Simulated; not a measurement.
**NbCr2: a trial structure relaxed**

Aim: relax NbCr2 from this start, structure reported for this formula (Fd-3m, No. 227), and see where it ends.

Method: DFT PBE, scalar-relativistic, plane waves, PAW.

### Step 1. The starting structure

The structure is cubic, space group Fd-3m (No. 227). Conventional cell: a = 6.974 Å, b = 6.974 Å, c = 6.974 Å, α = 90.00°, β = 90.00°, γ = 90.00°. Around Nb (site symmetry -43m) lie 12 Cr at 2.89 Å and 4 Nb at 3.02 Å. Cr (site symmetry -3m) has 6 Cr at 2.47 Å as nearest neighbours.

As a file:

```cif
data_structure
_symmetry_space_group_name_H-M 'P 1'
_symmetry_Int_Tables_number 1
_cell_length_a 4.9314
_cell_length_b 4.9314
_cell_length_c 4.9314
_cell_angle_alpha 60.000
_cell_angle_beta 60.000
_cell_angle_gamma 60.000
_cell_volume 84.80
loop_
_atom_site_label
_atom_site_type_symbol
_atom_site_fract_x
_atom_site_fract_y
_atom_site_fract_z
_atom_site_occupancy
Nb1 Nb 0.50000 0.50000 0.50000 1
Nb2 Nb 0.75000 0.75000 0.75000 1
Cr1 Cr 0.12500 0.12500 0.12500 1
Cr2 Cr 0.62500 0.12500 0.12500 1
Cr3 Cr 0.12500 0.12500 0.62500 1
Cr4 Cr 0.12500 0.62500 0.12500 1
```

### Step 2. A first look at the start

input.yaml reads:

```yaml
crystal:
  lattice:
    - [0.0, 3.487, 3.487]
    - [3.487, 0.0, 3.487]
    - [3.487, 3.487, 0.0]
  atoms:
    - { symbol: Nb, position: [0.5, 0.5, 0.5] }
    - { symbol: Nb, position: [0.75, 0.75, 0.75] }
    - { symbol: Cr, position: [0.125, 0.125, 0.125], spin: 3.0 }
    - { symbol: Cr, position: [0.625, 0.125, 0.125], spin: 3.0 }
    - { symbol: Cr, position: [0.125, 0.125, 0.625], spin: 3.0 }
    - { symbol: Cr, position: [0.125, 0.625, 0.125], spin: 3.0 }
basis:
  ecutwfc: 420
kpoints:
  mp_grid: { grid: [4, 4, 4] }
hamiltonian:
  xc: pbe
scf:
  occupations: { method: gaussian, width: 0.1 }
  lower_state_search: "off"
output:
  forces: true
  stress: true
  eigenvalues: true
  populations: true
magnetization:
  spin_polarized: true
```

On the command line:

```sh
dft run input.yaml --threads 1 --pin off --max-ram 2560MiB --backend cpu --events-out ev --progress --plain --runs-dir out
```

Log, shortened:

```text
[...]
SCF converged after 18 iterations
Magnetization: 0.0003 μB (41.0002 up, 40.9998 down)
Absolute magnetization: 0.0003 μB (∫|ρ↑−ρ↓|, with the PAW one-centre terms)
Spin contamination: 0.0000 ħ² per cell (⟨S²⟩ above its minimum at these occupations)
Per-site moments (μB) at R_I (Å): [(-4.7326069818204505e-6, 1.192647910159332), (-4.732606982258218e-6, 1.192647910159332), (7.245116578573605e-5, 1.017093555223965), (7.245116578547138e-5, 1.017093555223965), (7.245116578543341e-5, 1.017093555223965), (7.245116578516498e-5, 1.017093555223965)]
Free energy (F): -22615.765905 eV
[...]
E sigma→0 (E₀):  -22615.741948 eV
Entropy (-TS):   -0.047914 eV (-7.986 meV/atom)
Fermi energy:    18.162767 eV
[...]
--- Forces (eV/Å), atoms counted from 1 ---
  atom   1  Nb     0.00000000    -0.00000000     0.00000000
  atom   2  Nb     0.00000000    -0.00000000     0.00000000
  atom   3  Cr     0.00000000     0.00000000    -0.00000000
  atom   4  Cr     0.00000000    -0.00000000    -0.00000000
  atom   5  Cr     0.00000000     0.00000000     0.00000000
  atom   6  Cr     0.00000000    -0.00000000     0.00000000
[...]
--- Stress (GPa, compression-positive) ---
       -3.187635       0.000000       0.000000
        0.000000      -3.187635       0.000000
        0.000000       0.000000      -3.187635
  P = ⅓ Tr σ = -3.1876 GPa (-31.876 kbar)
--- Band table (eV; the first three rows and the last of 16) ---
[...]
--- Löwdin populations: 6 sites ---
  site symbol       q [e]    m [muB]
     0     Nb     12.9030    -0.0000
     1     Nb     12.9030    -0.0000
     2     Cr     13.9267     0.0001
     3     Cr     13.9267     0.0001
     4     Cr     13.9267     0.0001
     5     Cr     13.9267     0.0001
  spilling = 0.005941 (of n_electrons = 82.000000)
```

Wall time 18 s (1 thread of Intel Xeon Platinum 8259CL at 2.50GHz (Skylake/Cascade Lake), shared host); peak memory 0.47 GiB.

By site:

```
atom  Löwdin electrons
 Nb1             12.90
 Nb2             12.90
 Cr3             13.93
 Cr4             13.93
 Cr5             13.93
 Cr6             13.93
```

The Löwdin counts miss 0.49 of the 82 electrons, which the atomic orbitals do not span, so they are no charges.

Read-out: pressure -3.2 GPa, largest force 0.00 eV/Å, gap on this mesh none (metal). By this gap the next run takes a mesh of 10×10×10.

### Step 3. Full relaxation

input.yaml reads:

```yaml
crystal:
  lattice:
    - [0.0, 3.487, 3.487]
    - [3.487, 0.0, 3.487]
    - [3.487, 3.487, 0.0]
  atoms:
    - { symbol: Nb, position: [0.5, 0.5, 0.5] }
    - { symbol: Nb, position: [0.75, 0.75, 0.75] }
    - { symbol: Cr, position: [0.125, 0.125, 0.125] }
    - { symbol: Cr, position: [0.625, 0.125, 0.125] }
    - { symbol: Cr, position: [0.125, 0.125, 0.625] }
    - { symbol: Cr, position: [0.125, 0.625, 0.125] }
basis:
  ecutwfc: 420
kpoints:
  mp_grid: { grid: [10, 10, 10] }
hamiltonian:
  xc: pbe
scf:
  occupations: { method: gaussian, width: 0.1 }
output:
  forces: true
  stress: true
  eigenvalues: true
relax:
  adjacent_minimum: "off"
  f_tol: 0.01
  max_steps: 80
  cell: { stress_tol: 0.05 }
```

On the command line:

```sh
dft run input.yaml --threads 1 --pin off --max-ram 2560MiB --backend cpu --events-out ev --progress --plain --runs-dir out
```

Log:

```text
Warning: RAYON_NUM_THREADS=1 ignored (pool sized by the plan → 1); use --threads N
Engine: dft, x86_64-unknown-linux-gnu
Pseudopotentials: kind: paw
Pseudopotential: Nb, paw, valence charge 13, recommended cutoff 420 eV (normal), Nb.paw
Pseudopotential: Cr, paw, valence charge 14, recommended cutoff 420 eV (normal), Cr.paw
Functional definition: PBE
  parameter kappa = 0.804
  parameter beta = 0.06672455060314922
  exchange = pbe_x(kappa = kappa, mu = beta*pi^2/3)
  correlation = pbe_c(beta = beta)
Crystal: 6 atoms, lattice volume = 84.798 Å³
Basis set: ecut = 420 eV, 1639 PW (Γ), exchange–correlation on 72×72×72 points (8 copies of the dense FFT grid, shifted against one another)
Bands: 50, of which v1, the nominal top of the filled ones, is band 41 counted from 1 (40 counted from 0)
Symmetry: 48 space group operations
Space group: Fd-3m (ITA 227), of the structure as read, at distance tolerance 4.4e-5 Å
k-points: 47 of 1000
Non-local potential: Nb, projectors of the file, l = 0: 3, l = 1: 2, l = 2: 2, l = 3: 1
Non-local potential: Cr, projectors of the file, l = 0: 3, l = 1: 2, l = 2: 3, l = 3: 1
PAW form: soft (Blöchl's): semilocal exchange-correlation on the pseudo side does not see the compensation charge
PAW one-centre angular grid: Nb, 590 points (default); XC on 64 Gauss nodes
PAW one-centre angular grid: Cr, 590 points (default); XC on 64 Gauss nodes
Initial density: superposition of atomic densities (neutral atoms: chi_scale 0, normalization atom), corrected by the library's trained network
Initial wavefunctions: pseudopotential atomic-orbital guess
Functional: x = pbe(κ = 0.804, μ = 0.2195149727645171), c = pbe(β = 0.06672455060314922)
SCF iter   1: F=—  HF=-22615.775602 eV  |F-HF|=—  |Δ(HF+E_count)|=         —  Δρ=4.25e-3  dr2=1.03e-2  ethr=1.77e-3  ⟨swp⟩=4.6  Hψ=7552  notcnv=0
preconditioner: auto → Kerker (q_TF=auto, 2.713 Å⁻¹)  [metal: Δε(μ)=0.005 eV  Ē_g=3.226 eV  σ=0.100 eV  W_gap=0.03  n_scr=26 (ndim 8)  ℏωp=23.5 eV  f_vac=0.000  D(μ)=7.60/eV (n_scr^D=88)]
SCF iter   2: F=—  HF=-22615.775804 eV  |F-HF|=—  |Δ(HF+E_count)|=   2.03e-4  Δρ=2.02e-3  dr2=1.83e-3  ethr=1.25e-5  ⟨swp⟩=1.9  Hψ=3105  notcnv=0
SCF iter   3: F=—  HF=-22615.775687 eV  |F-HF|=—  |Δ(HF+E_count)|=   1.18e-4  Δρ=7.27e-4  dr2=3.75e-4  ethr=2.23e-6  ⟨swp⟩=2.3  Hψ=3045  notcnv=0
SCF iter   4: F=—  HF=-22615.775622 eV  |F-HF|=—  |Δ(HF+E_count)|=   6.47e-5  Δρ=1.44e-4  dr2=1.64e-5  ethr=4.57e-7  ⟨swp⟩=2.0  Hψ=2910  notcnv=0
SCF iter   5: F=—  HF=-22615.775607 eV  |F-HF|=—  |Δ(HF+E_count)|=   1.50e-5  Δρ=3.51e-5  dr2=5.32e-7  ethr=2.00e-8  ⟨swp⟩=2.1  Hψ=3039  notcnv=0
SCF iter   6: F=-22615.775607 eV  HF=-22615.775607 eV  |F-HF|=5.75e-10  |Δ(HF+E_count)|=   7.31e-8  Δρ=5.78e-6  dr2=1.57e-8  ethr=1.22e-10  ⟨swp⟩=7.8  Hψ=8319  notcnv=0
SCF 1 converged in 6 iterations: F = -22615.775607 eV  dr2 = 1.57e-8
relax step   1: F+E_penalty+E_count = -22615.77560709 eV  Δ(F+E_penalty+E_count) = +0.000e0 eV  max|allowed force component| = 5.397e-18 eV/Å  Δτ_max = 0.0000 Å  P = -2.713 GPa  Ω = 84.798 Å³  (6 SCF iters, dr2 threshold 1.00e-7 eV, accepted)
Crystal: 6 atoms, lattice volume = 83.291 Å³
Initial density: handed on by an earlier stage of this run
Initial wavefunctions: those handed on with the density
iter 1 solved again at ethr=1.28e-5 eV; its pass at ethr=3.10e-3 eV (dr2=1.05e-2 eV) is discarded
SCF iter   1: F=—  HF=-22615.783826 eV  |F-HF|=—  |Δ(HF+E_count)|=         —  Δρ=3.07e-3  dr2=1.01e-2  ethr=1.28e-5  ⟨swp⟩=1.0  Hψ=10888  notcnv=0
preconditioner: auto → Kerker (q_TF=auto, 2.721 Å⁻¹)  [metal: Δε(μ)=0.004 eV  Ē_g=3.299 eV  σ=0.100 eV  W_gap=0.02  n_scr=26 (ndim 8)  ℏωp=23.7 eV  f_vac=0.000  D(μ)=7.61/eV (n_scr^D=112)]
SCF iter   2: F=—  HF=-22615.782987 eV  |F-HF|=—  |Δ(HF+E_count)|=   8.39e-4  Δρ=8.92e-4  dr2=5.28e-4  ethr=1.23e-5  ⟨swp⟩=1.8  Hψ=2729  notcnv=0
SCF iter   3: F=—  HF=-22615.783023 eV  |F-HF|=—  |Δ(HF+E_count)|=   3.61e-5  Δρ=3.70e-4  dr2=5.33e-5  ethr=6.44e-7  ⟨swp⟩=2.0  Hψ=2952  notcnv=0
SCF iter   4: F=—  HF=-22615.783048 eV  |F-HF|=—  |Δ(HF+E_count)|=   2.50e-5  Δρ=1.08e-4  dr2=1.26e-5  ethr=6.51e-8  ⟨swp⟩=2.2  Hψ=4267  notcnv=0
iter 5 did not close the SCF: its close was put off for the readings that it lacked (scf_convergence_deferred on its scf_iter line)
SCF iter   5: F=-22615.783048 eV  HF=-22615.783048 eV  |F-HF|=1.27e-8  |Δ(HF+E_count)|=   7.28e-7  Δρ=1.34e-5  dr2=1.04e-7  ethr=1.53e-8  ⟨swp⟩=1.8  Hψ=2746  notcnv=0
SCF iter   6: F=-22615.783048 eV  HF=-22615.783048 eV  |F-HF|=2.63e-9  |Δ(HF+E_count)|=   1.59e-8  Δρ=2.31e-6  dr2=4.07e-9  ethr=1.27e-10  ⟨swp⟩=2.0  Hψ=7008  notcnv=0
SCF 2 converged in 6 iterations: F = -22615.783048 eV  dr2 = 4.07e-9
relax step   2: F+E_penalty+E_count = -22615.78304753 eV  Δ(F+E_penalty+E_count) = -7.440e-3 eV  max|allowed force component| = 1.985e-17 eV/Å  Δτ_max = 0.0000 Å  P = +1.318 GPa  Ω = 83.291 Å³  energy of the carried Pulay correction = +5.865e-4 eV  (6 SCF iters, dr2 threshold 6.00e-7 eV, accepted)
Crystal: 6 atoms, lattice volume = 83.778 Å³
iter 1 solved again at ethr=1.16e-6 eV; its pass at ethr=3.10e-3 eV (dr2=9.49e-4 eV) is discarded
SCF iter   1: F=—  HF=-22615.784897 eV  |F-HF|=—  |Δ(HF+E_count)|=         —  Δρ=9.93e-4  dr2=1.07e-3  ethr=1.16e-6  ⟨swp⟩=2.0  Hψ=10486  notcnv=0
preconditioner: auto → Kerker (q_TF=auto, 2.719 Å⁻¹)  [metal: Δε(μ)=0.007 eV  Ē_g=3.268 eV  σ=0.100 eV  W_gap=0.04  n_scr=26 (ndim 8)  ℏωp=23.7 eV  f_vac=0.000  D(μ)=7.67/eV (n_scr^D=112)]
SCF iter   2: F=—  HF=-22615.784816 eV  |F-HF|=—  |Δ(HF+E_count)|=   8.13e-5  Δρ=2.87e-4  dr2=5.45e-5  ethr=1.16e-6  ⟨swp⟩=1.9  Hψ=2793  notcnv=0
SCF iter   3: F=—  HF=-22615.784809 eV  |F-HF|=—  |Δ(HF+E_count)|=   6.37e-6  Δρ=1.20e-4  dr2=5.62e-6  ethr=6.64e-8  ⟨swp⟩=2.0  Hψ=2912  notcnv=0
SCF iter   4: F=—  HF=-22615.784812 eV  |F-HF|=—  |Δ(HF+E_count)|=   2.71e-6  Δρ=3.75e-5  dr2=1.58e-6  ethr=6.86e-9  ⟨swp⟩=2.0  Hψ=4277  notcnv=0
iter 5 did not close the SCF: its close was put off for the readings that it lacked (scf_convergence_deferred on its scf_iter line)
SCF iter   5: F=-22615.784812 eV  HF=-22615.784812 eV  |F-HF|=8.37e-11  |Δ(HF+E_count)|=   9.81e-8  Δρ=4.23e-6  dr2=9.95e-9  ethr=1.93e-9  ⟨swp⟩=1.8  Hψ=2748  notcnv=0
SCF iter   6: F=-22615.784812 eV  HF=-22615.784812 eV  |F-HF|=2.62e-10  |Δ(HF+E_count)|=   1.81e-9  Δρ=6.58e-7  dr2=4.48e-10  ethr=1.21e-11  ⟨swp⟩=1.0  Hψ=5590  notcnv=0
SCF 3 converged in 6 iterations: F = -22615.784812 eV  dr2 = 4.48e-10
relax step   3: F+E_penalty+E_count = -22615.78481205 eV  Δ(F+E_penalty+E_count) = -1.765e-3 eV  max|allowed force component| = 2.872e-17 eV/Å  Δτ_max = 0.0000 Å  P = -0.025 GPa  Ω = 83.778 Å³  energy of the carried Pulay correction = +3.959e-4 eV  (6 SCF iters, dr2 threshold 6.00e-7 eV, accepted)
Initial wavefunctions: pseudopotential atomic-orbital guess (no wavefunctions were taken with the density)
iter 1 solved again at ethr=3.09e-7 eV; its pass at ethr=3.10e-3 eV (dr2=2.54e-4 eV) is discarded
SCF iter   1: F=—  HF=-22615.784401 eV  |F-HF|=—  |Δ(HF+E_count)|=         —  Δρ=2.00e-5  dr2=4.38e-8  ethr=3.09e-7  ⟨swp⟩=3.0  Hψ=13095  notcnv=0
eigensolver tolerance schedule: the retry pair's looser diagonalisation over-reported the residual by 5786.67 of it (diagonalisation noise at 1.37 of the residual, at the tolerance the schedule requests for it); recorded, not acted on — ethr = c·dr2/N_el stays at c = 1.0e-1
preconditioner: auto → Kerker (q_TF=auto, 2.719 Å⁻¹)  [metal: Δε(μ)=0.007 eV  Ē_g=3.271 eV  σ=0.100 eV  W_gap=0.04  n_scr=26 (ndim 8)  ℏωp=23.7 eV  f_vac=0.000  D(μ)=7.66/eV (n_scr^D=112)]
SCF iter   2: F=—  HF=-22615.784402 eV  |F-HF|=—  |Δ(HF+E_count)|=   1.61e-6  Δρ=1.07e-5  dr2=1.50e-8  ethr=5.35e-11  ⟨swp⟩=2.1  Hψ=4294  notcnv=0
SCF iter   3: F=—  HF=-22615.784402 eV  |F-HF|=—  |Δ(HF+E_count)|=   1.99e-8  Δρ=2.32e-6  dr2=1.63e-9  ethr=1.83e-11  ⟨swp⟩=2.0  Hψ=4063  notcnv=0
SCF iter   4: F=—  HF=-22615.784402 eV  |F-HF|=—  |Δ(HF+E_count)|=  6.69e-10  Δρ=5.25e-7  dr2=1.71e-10  ethr=1.99e-12  ⟨swp⟩=2.7  Hψ=3856  notcnv=0
iter 5 did not close the SCF: its close was put off for the readings that it lacked (scf_convergence_deferred on its scf_iter line)
SCF iter   5: F=-22615.784402 eV  HF=-22615.784402 eV  |F-HF|=0.00e0  |Δ(HF+E_count)|=  1.46e-11  Δρ=1.17e-7  dr2=7.93e-12  ethr=1.00e-12  ⟨swp⟩=1.0  Hψ=2350  notcnv=0
SCF iter   6: F=-22615.784402 eV  HF=-22615.784402 eV  |F-HF|=0.00e0  |Δ(HF+E_count)|=    0.00e0  Δρ=3.32e-8  dr2=1.11e-12  ethr=1.00e-12  ⟨swp⟩=2.0  Hψ=6635  notcnv=0
SCF 4 converged in 6 iterations: F = -22615.784402 eV  dr2 = 1.11e-12
relax step   4: F+E_penalty+E_count = -22615.78440231 eV  Δ(F+E_penalty+E_count) = +4.097e-4 eV  max|allowed force component| = 2.814e-17 eV/Å  Δτ_max = 0.0000 Å  P = -0.025 GPa  Ω = 83.778 Å³  stress off target by 2.53e-2 GPa  SCF on the basis re-selected at this cell (its energy is not comparable with the rows above)  (6 SCF iters)
basis re-selected at this cell: Δ(F+E_penalty+E_count) = +4.097e-4 eV, ΔP = -0.000 GPa vs the last step (what re-selecting the basis moved, of the pressure what is left beyond the Pulay correction that the steps carried, after the strain that the cell walked since its last selection, with what the two solves' SCF thresholds leave and, on support functions, any second-order correction that the steps lacked; it is no measure of the basis error at this ecutwfc). This SCF's stress stands 2.53e-2 GPa from its target on what of the cell is left free (relax.cell.stress_tol is 5.00e-2 GPa) and its largest allowed force component is 2.81e-17 eV/Å (relax.f_tol is 1.00e-2 eV/Å): within both
SCF converged after 6 iterations
Free energy (F): -22615.784402 eV
Harris-Foulkes:  -22615.784402 eV  (|F-HF|=0.00e0)
Internal energy: -22615.746114 eV  (E = F + TS)
E sigma→0 (E₀):  -22615.765258 eV
Entropy (-TS):   -0.038288 eV (-6.381 meV/atom)
Fermi energy:    18.418084 eV
--- Per-component energies (eV) ---
  E_band       = -758.430845
  E_kinetic    = 2159.023926
  E_local      = -6720.455354  (includes V_loc(G=0)·N_el)
  E_nonlocal   = 550.179188
  E_hartree    = 2782.077066
  E_xc         = -911.473538
  E_vxc        = -1140.817133  (∫ρ·V_xc dr)
  E_paw        = -10924.690607  (= ΣΔE_a)
  E_vpaw       = -1170.517239  (= ΣTr[D̂ρ^β])
  E_aug_tail   = 0.001584  (compensation charges beyond the density's cutoff)
  E_ewald      = -9550.408380
  E_smearing   = -0.038288  (= −TS)
  E_closure    = -0.000000  (closes the sum)
  Σ components = -22615.784402   (vs F -22615.784402, Δ=0.00e0)
--- Forces (eV/Å), atoms counted from 1 ---
  atom   1  Nb     0.00000000     0.00000000     0.00000000
  atom   2  Nb     0.00000000    -0.00000000    -0.00000000
  atom   3  Cr    -0.00000000    -0.00000000    -0.00000000
  atom   4  Cr    -0.00000000     0.00000000     0.00000000
  atom   5  Cr    -0.00000000     0.00000000     0.00000000
  atom   6  Cr    -0.00000000    -0.00000000    -0.00000000
  max |Σ_I F_I| component: 7.08e-18 eV/Å
--- Stress (GPa, compression-positive) ---
       -0.025307      -0.000000       0.000000
       -0.000000      -0.025307      -0.000000
        0.000000      -0.000000      -0.025307
  P = ⅓ Tr σ = -0.0253 GPa (-0.253 kbar)
--- Band table (eV; the first three rows and the last of 47) ---
  k-point 0: bands = ["-53.2751", "-53.0888", "-53.0888", "-53.0888", "-36.4035", "-36.2871", "-25.2101", "-24.7611", "-24.7611", "-24.7611", "-24.6214", "-24.6214", "-24.2645", "-24.2645", "-24.2645", "-24.1406", "-24.1406", "-24.1406", "-12.5748", "-12.5748", "-12.5748", "-12.2623", "-12.2623", "-12.2623", "11.2548", "14.1203", "14.8505", "14.8505", "14.8505", "16.0034", "16.0034", "16.0034", "16.4608", "16.4608", "16.5398", "16.5398", "17.7400", "17.7400", "17.7400", "18.5689", "18.5689", "18.5689", "19.0173", "19.0173", "19.3755", "19.3755", "19.3755", "20.4826", "20.4826", "20.4826"]
  k-point 1: bands = ["-53.2718", "-53.0923", "-53.0888", "-53.0888", "-36.4015", "-36.2892", "-25.1942", "-24.7565", "-24.7538", "-24.7538", "-24.6180", "-24.6180", "-24.2728", "-24.2728", "-24.2645", "-24.1624", "-24.1437", "-24.1437", "-12.5772", "-12.5772", "-12.5721", "-12.2662", "-12.2596", "-12.2596", "11.3760", "14.1752", "14.8517", "14.8517", "14.9028", "15.8493", "15.9843", "15.9843", "16.4889", "16.4889", "16.6527", "16.6527", "17.6364", "17.6717", "17.6717", "18.5669", "18.5723", "18.5723", "19.0040", "19.0040", "19.3647", "19.4062", "19.4062", "19.9149", "20.4710", "20.4710"]
  k-point 2: bands = ["-53.2623", "-53.1020", "-53.0888", "-53.0888", "-36.3958", "-36.2953", "-25.1510", "-24.7406", "-24.7353", "-24.7353", "-24.6054", "-24.6054", "-24.2988", "-24.2988", "-24.2645", "-24.2250", "-24.1504", "-24.1504", "-12.5831", "-12.5831", "-12.5670", "-12.2741", "-12.2527", "-12.2527", "11.7279", "14.2946", "14.8651", "14.8651", "15.0536", "15.4926", "16.0062", "16.0062", "16.5602", "16.5602", "16.8241", "16.8241", "17.3572", "17.5561", "17.5561", "18.5825", "18.5878", "18.5878", "18.9407", "18.9407", "19.1964", "19.3366", "19.4945", "19.4945", "20.3763", "20.3763"]
  k-point 46: bands = ["-53.1825", "-53.1825", "-53.0889", "-53.0889", "-36.3463", "-36.3463", "-24.8202", "-24.8202", "-24.6230", "-24.6230", "-24.4967", "-24.4967", "-24.4859", "-24.4859", "-24.3479", "-24.3479", "-24.2196", "-24.2196", "-12.6342", "-12.6342", "-12.4190", "-12.4190", "-12.2038", "-12.2038", "14.2447", "14.2447", "14.7449", "14.7449", "15.8526", "15.8526", "16.0313", "16.0313", "16.4247", "16.4247", "16.6176", "16.6176", "17.2116", "17.2116", "17.3931", "17.3931", "17.7681", "17.7681", "18.7665", "18.7665", "19.6172", "19.6172", "19.8572", "19.8572", "20.1723", "20.1723"]
--- Relaxed structure (3 steps of the walk, 3 accepted, 1 SCFs on fresh bases) ---
  F+E_penalty+E_count = -22615.78440231 eV   max|allowed force component| = 2.814e-17 eV/Å   (the final SCF, on the basis selected at the relaxed cell)
  cell:  # Å, volume = 83.7775 Å³
    - [2.626803609536701e-34, 3.4729552918210476, 3.4729552918210476]
    - [3.4729552918210476, 2.61137816685899e-34, 3.4729552918210476]
    - [3.4729552918210476, 3.4729552918210476, -6.214960614342375e-35]
  atoms:
    - { symbol: Nb, position: [0.5, 0.5, 0.5] }
    - { symbol: Nb, position: [0.75, 0.75, 0.75] }
    - { symbol: Cr, position: [0.125, 0.125, 0.125] }
    - { symbol: Cr, position: [0.6250000000000001, 0.125, 0.12499999999999994] }
    - { symbol: Cr, position: [0.125, 0.125, 0.6250000000000001] }
    - { symbol: Cr, position: [0.125, 0.6250000000000001, 0.12499999999999994] }
```

It took 60 s on 1 thread of Intel Xeon Platinum 8259CL at 2.50GHz (Skylake/Cascade Lake), shared host; peak memory 0.54 GiB.

The steps of the relaxation:

```csv
step,E - E(step 1) (eV/cell),largest force component (eV/Å),pressure (GPa),volume (Å³)
1,0.0000,0.0000,-2.71,84.80
2,-0.0074,0.0000,1.32,83.29
3,-0.0092,0.0000,-0.02,83.78
4,-0.0088,0.0000,-0.03,83.78
```

Step 1 is the start. Step 4 repeats the geometry before it on a plane-wave basis chosen anew for that cell, so its energy need not be comparable with the rows above.

Lengths and angles in the start's conventional setting:

|  | before | after | change |
| --- | --- | --- | --- |
| a (Å) | 6.974 | 6.946 | -0.4 % |
| b (Å) | 6.974 | 6.946 | -0.4 % |
| c (Å) | 6.974 | 6.946 | -0.4 % |
| volume (Å³/atom) | 14.13 | 13.96 | -1.2 % |
| shortest distance (Å) | 2.466 | 2.456 | -0.4 % |
| space group (0.01 Å) | Fd-3m | Fd-3m | same |

Forces and stress were held to the start's 48 operations: a distortion of lower symmetry was not tested.

(Part 1 of 2 ends here.)
